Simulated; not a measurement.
## TePb2S under changes of volume

One of the cells (31.041 Å³/atom); the others are scaled copies at fixed shape and fractional positions:

```
Pb Te S
1.0
     2.22198    1.28286    7.25989
    -2.22198    1.28286    7.25989
     0.00000   -2.56572    7.25989
Pb Te S
2 1 1
Direct
  0.25829 0.25829 0.25829
  0.74171 0.74171 0.74171
  0.50000 0.50000 0.50000
  0.00000 0.00000 0.00000
```

The cell comes from a database or a generator and needn't be the stable form of this composition.

* Program: an electronic-structure code
* Functional: LDA
* Potentials or basis: all-electron LAPW, scalar-relativistic
* Basis error allowed: 0.002 eV/atom
* k mesh: 7 × 7 × 7
* Occupations: fermi-dirac, width 0.05 eV
* Spin: no spin polarisation

```tsv
volume (Å³/atom)	energy over the lowest point (meV/atom)	pressure (GPa)	gap on the mesh (eV)	largest force (eV/Å)
29.179	0.00	-1.3	0.49	0.074
29.800	6.98	-2.3	0.55	0.059
30.420	17.67	-3.2	0.60	0.046
31.041	31.63	-4.0	0.64	0.034
31.662	48.50	-4.7	0.68	0.023
32.283	?	?	?	?
32.904	89.68	-5.9	0.75	0.003
```

Task: What does the run at 32.283 Å³/atom give?

Result: Energy over the lowest point 67.95 meV/atom; pressure -5.3 GPa; gap on the mesh 0.72 eV; largest force 0.013 eV/Å.

Worked out: A Birch-Murnaghan fit of order 3 (a polynomial in V^(-2/3)) to the other rows has its minimum at 28.49 Å³/atom, just outside them, with B0 = V·E''(V) = 56 GPa and B' = 4.6 at fixed shape and positions, which overstates the stiffness. It gives 67.95 meV/atom at 32.283 Å³/atom, against the run's 67.95, and -dE/dV = -5.3 GPa, against -5.3. 

Energies are extrapolated to zero smearing.

Caveats: spin-orbit coupling is left out, which as a rule narrows the gap of such compounds by several tenths of an eV; an odd mesh through Γ misses points on the zone boundary, where band edges often lie.

Run times: 7 timed runs behind this (LDA single point; inputs of 4 atoms) took 19 to 21 s of wall time each (median 20 s), on 2 threads of Arm Neoverse V2. Launch command: `dft run input.yaml --threads 2 --pin off --max-ram 8192MiB --backend cpu --events-out ev --progress --plain --runs-dir out`. The hosts were shared with other jobs. The program was a development build.
